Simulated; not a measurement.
# C2H6AlFS: one molecule under many settings, part 2 of 2

Gaussian basis; the settings change from run to run.

## (9) B3LYP/ANO-RCC-VTZP

Set apart from the defaults: atoms shaken by 0.03 Å, a grid of angular degree 23, the search for lower states set to full.

Input file in.yaml:

```yaml
crystal:
  periodic: [false, false, false]
  atoms:
    - {symbol: C, position_ang: [-0.590126, 1.738985, 0.660240]}
    - {symbol: S, position_ang: [0.010735, 1.708130, -1.030957]}
    - {symbol: Al, position_ang: [0.551856, -0.356955, -1.226842]}
    - {symbol: C, position_ang: [0.386406, -1.689523, 0.130258]}
    - {symbol: F, position_ang: [1.231201, -0.717638, -2.710251]}
    - {symbol: H, position_ang: [-0.055028, 2.386447, 1.297330]}
    - {symbol: H, position_ang: [-0.621606, 0.745386, 1.129244]}
    - {symbol: H, position_ang: [-1.660727, 2.116135, 0.674728]}
    - {symbol: H, position_ang: [-0.704748, -1.854568, 0.342720]}
    - {symbol: H, position_ang: [0.918844, -1.457367, 1.017017]}
    - {symbol: H, position_ang: [0.681767, -2.710874, -0.247942]}
basis:
  gaussian: {orbitals: ANO-RCC-VTZP, final_grid: {core_spheres: 8, valence_spheres: 7, degree: 23}}
hamiltonian: {xc: {name: B3LYP}}
scf: {lower_state_search: full}
output: {forces: true}
```

Started as:

```bash
> dft run in.yaml --threads 4 --pin off --events-out ev --progress --plain --max-ram 10444MiB
```

Output:

```text
Functional definition: B3LYP
  name "B3LYP"
  cite "Stephens, Devlin, Chabalowski & Frisch, J. Phys. Chem. 98, 11623 (1994) doi:10.1021/j100096a001"
  cite "Becke, Phys. Rev. A 38, 3098 (1988) doi:10.1103/PhysRevA.38.3098"
  cite "Lee, Yang & Parr, Phys. Rev. B 37, 785 (1988) doi:10.1103/PhysRevB.37.785"
  cite "Vosko, Wilk & Nusair, Can. J. Phys. 58, 1200 (1980) doi:10.1139/p80-159"
  parameter a0 = 0.2
  parameter ax = 0.72
  parameter ac = 0.81
  exchange = (1 - a0 - ax)*slater_x + ax*b88_x + a0*exact_x
  correlation = (1 - ac)*vwn_rpa_c + ac*lyp_c
1719 factors; their error is unknown
mean field evaluation 1: about -22360.6107 eV, gradient 8.0e1 eV
mean field evaluation 2: about -22347.7734 eV, gradient 1.1e2 eV
mean field evaluation 4: about -22373.6479 eV, gradient 6.4e0 eV
mean field evaluation 8: about -22373.7237 eV, gradient 3.4e-1 eV
mean field evaluation 16: about -22373.7731 eV, gradient 2.3e-3 eV
mean field -22373.77308848 eV, -822.2209955137 hartree, gradient 6.1e-5 eV, S^2 0.000000; 0 other end points of the search recorded, 0 dependent functions left out
the calculation of the forces begins
reference -22373.77343884 eV, -822.2210083889 hartree; 28, 28 occupied and 214, 214 virtual orbitals, 1719 factors
Total energy: -22373.77343884 eV, -822.2210083889 hartree
Relativity: scalar
Atom 0 at    -0.590126     1.738985     0.660240 Å, force    -2.626767    -0.603331     0.523087 eV/Å
Atom 1 at     0.010735     1.708130    -1.030957 Å, force     0.199135     0.507027    -0.535361 eV/Å
Atom 2 at     0.551856    -0.356955    -1.226842 Å, force     0.461585    -0.078112    -0.626914 eV/Å
Atom 3 at     0.386406    -1.689523     0.130258 Å, force    -1.463533    -1.967725    -1.107524 eV/Å
Atom 4 at     1.231201    -0.717638    -2.710251 Å, force    -0.103971    -0.033876     0.095310 eV/Å
Atom 5 at    -0.055028     2.386447     1.297330 Å, force     0.937066     0.748167     0.475586 eV/Å
Atom 6 at    -0.621606     0.745386     1.129244 Å, force     0.099338     0.308984    -0.180676 eV/Å
Atom 7 at    -1.660727     2.116135     0.674728 Å, force     1.173840    -0.440487    -0.149769 eV/Å
Atom 8 at    -0.704748    -1.854568     0.342720 Å, force     0.838837     0.405733     0.205484 eV/Å
Atom 9 at     0.918844    -1.457367     1.017017 Å, force     0.362407     0.080781     0.949360 eV/Å
Atom 10 at     0.681767    -2.710874    -0.247942 Å, force     0.122062     1.072840     0.351418 eV/Å
Dipole moment:    -0.244020    -0.137226     0.645296 e Å
```

It took 3.9 s on 4 threads of AMD EPYC 9R45, shared host; peak memory 1 GiB.

Largest force 2.745 eV/Å, dipole 3.38 D.

## (10) wB97/aug-pcseg-2

This run has atoms shaken by 0.03 Å, a grid of angular degree 23, the search for lower states set to full.

Input file in.yaml:

```yaml
crystal:
  periodic: [false, false, false]
  atoms:
    - {symbol: C, position_ang: [-0.702369, 1.787706, 0.685534]}
    - {symbol: S, position_ang: [-0.006675, 1.722193, -1.066725]}
    - {symbol: Al, position_ang: [0.521288, -0.402193, -1.292406]}
    - {symbol: C, position_ang: [0.395480, -1.664863, 0.103161]}
    - {symbol: F, position_ang: [1.197197, -0.734467, -2.747638]}
    - {symbol: H, position_ang: [-0.055179, 2.393209, 1.319861]}
    - {symbol: H, position_ang: [-0.678940, 0.703317, 1.109183]}
    - {symbol: H, position_ang: [-1.652315, 2.105142, 0.643514]}
    - {symbol: H, position_ang: [-0.639519, -1.865537, 0.408922]}
    - {symbol: H, position_ang: [0.892316, -1.497005, 0.924478]}
    - {symbol: H, position_ang: [0.781338, -2.657439, -0.238839]}
basis:
  gaussian: {orbitals: aug-pcseg-2, final_grid: {core_spheres: 8, valence_spheres: 7, degree: 23}}
hamiltonian: {xc: {name: wB97}}
scf: {lower_state_search: full}
output: {forces: true}
```

Same command.

Output:

```text
Functional definition: wB97
  name "wB97"
  cite "Chai & Head-Gordon, J. Chem. Phys. 128, 084106 (2008) doi:10.1063/1.2834918"
  cite "Becke, J. Chem. Phys. 107, 8554 (1997) doi:10.1063/1.475007"
  parameter omega = 0.4/bohr
  parameter cx1 = 1.13116
  parameter cx2 = -2.74915
  parameter cx3 = 12.0900
  parameter cx4 = -5.71642
  parameter css1 = -2.55352
  parameter css2 = 11.8926
  parameter css3 = -26.9452
  parameter css4 = 17.0927
  parameter cos1 = 3.99051
  parameter cos2 = -17.0066
  parameter cos3 = 1.07292
  parameter cos4 = 8.88211
  # The coefficients of nought are those of the uniform gas.
  exchange = spin_sum(e_x_unif_sr(omega)*poly(b97_u_x, 1, cx1, cx2, cx3, cx4)) + exact_x_lr(omega)
  correlation = spin_sum(e_c_pw_same_spin*poly(b97_u_same, 1, css1, css2, css3, css4))
      + integral(e_c_pw_opposite_spin*poly(b97_u_opposite, 1, cos1, cos2, cos3, cos4))
1611 factors; their error is unknown
896 factors; integrals over basis functions are off by at most 3.8e-5 eV
mean field evaluation 1: about -22319.8114 eV, gradient 5.6e1 eV
mean field evaluation 2: about -22321.8480 eV, gradient 5.2e1 eV
mean field evaluation 4: about -22325.9532 eV, gradient 2.1e0 eV
mean field evaluation 8: about -22325.9680 eV, gradient 1.4e-1 eV
mean field evaluation 16: about -22325.9116 eV, gradient 5.8e-4 eV
mean field -22325.91162137 eV, -820.4621190388 hartree, gradient 6.0e-5 eV, S^2 0.000000; 0 other end points of the search recorded, 0 dependent functions left out
the calculation of the forces begins
reference -22325.91160181 eV, -820.4621183202 hartree; 28, 28 occupied and 348, 348 virtual orbitals, 1611 factors
Total energy: -22325.91160181 eV, -820.4621183202 hartree
Atom 0 at    -0.702369     1.787706     0.685534 Å, force     4.214199    -3.690825    -0.223474 eV/Å
Atom 1 at    -0.006675     1.722193    -1.066725 Å, force    -0.357585    -0.306242     0.962159 eV/Å
Atom 2 at     0.521288    -0.402193    -1.292406 Å, force    -0.109047     1.484130     0.264979 eV/Å
Atom 3 at     0.395480    -1.664863     0.103161 Å, force    -2.729566    -2.829050    -4.147850 eV/Å
Atom 4 at     1.197197    -0.734467    -2.747638 Å, force     0.153790    -0.250976    -0.512591 eV/Å
Atom 5 at    -0.055179     2.393209     1.319861 Å, force    -0.159431     0.104544    -0.179961 eV/Å
Atom 6 at    -0.678940     0.703317     1.109183 Å, force    -0.153540     1.953437    -0.596564 eV/Å
Atom 7 at    -1.652315     2.105142     0.643514 Å, force    -3.454132     1.334263    -0.100985 eV/Å
Atom 8 at    -0.639519    -1.865537     0.408922 Å, force     0.042081     0.131664    -0.122820 eV/Å
Atom 9 at     0.892316    -1.497005     0.924478 Å, force     2.870610     1.399366     4.656616 eV/Å
Atom 10 at     0.781338    -2.657439    -0.238839 Å, force    -0.317379     0.669688     0.000491 eV/Å
Dipole moment:    -0.229885    -0.264200     0.620202 e Å
```

Run time: 3.8 s. Hardware: 4 threads of AMD EPYC 9R45, shared host; peak memory 1.4 GiB.

Largest force 5.715 eV/Å, dipole 3.42 D.

## (11) All runs side by side

```csv
level,charge,multiplicity,geometry,functions,energy (eV),time
wPBEh/STO-3G,1,2,relaxed,39,-22077.495,1.9 s
wB97X/def2-SVPD,0,1,relaxed,162,-22314.578,2.1 s
wB97X/def2-TZVPP,0,3,relaxed,261,-22320.426,29 s
PBE-QIDH/def2-TZVPP,0,3,relaxed,261,-22304.405,17 s
wPBEh/aug-cc-pVTZ,0,1,relaxed,376,-22316.480,5.5 s
PBE0/def2-TZVP,0,1,shaken,203,-22314.858,6 s
r2SCAN50/pcseg-2,0,1,relaxed,242,-22362.470,2.5 s
B3LYP/ANO-RCC-VTZP,0,1,shaken,242,-22373.773,3.9 s
wB97/aug-pcseg-2,0,1,shaken,376,-22325.912,3.8 s
```

## (12) What came out

What follows sums up all 2 parts.

| quantity | value |
| --- | --- |
| runs | 9 |
| quickest | wPBEh/STO-3G, 1.9 s |
| slowest | wB97X/def2-TZVPP, 29 s |
| spread of total energies, same state and geometry | 47.9 eV |
| dipole, same state and geometry | 3.26 to 3.43 D |

In words: wB97X/def2-TZVPP took 15 times as long as wPBEh/STO-3G. The jobs differ in tasks and options as well as level. Total energies at one charge and spin differ by 48 eV between levels, so only differences within one level mean anything. Some of these runs are scalar-relativistic and others not, which shifts the totals of all-electron atoms past neon by several eV an atom and more; core potentials, where a basis has them, take the core out of the total altogether. At the PBE0-D4/def2-TZVP geometry and in the same state, the sound runs without point charges leave forces up to 0.73 eV/Å (r2SCAN50/pcseg-2), against 5.7 eV/Å where the atoms were moved.
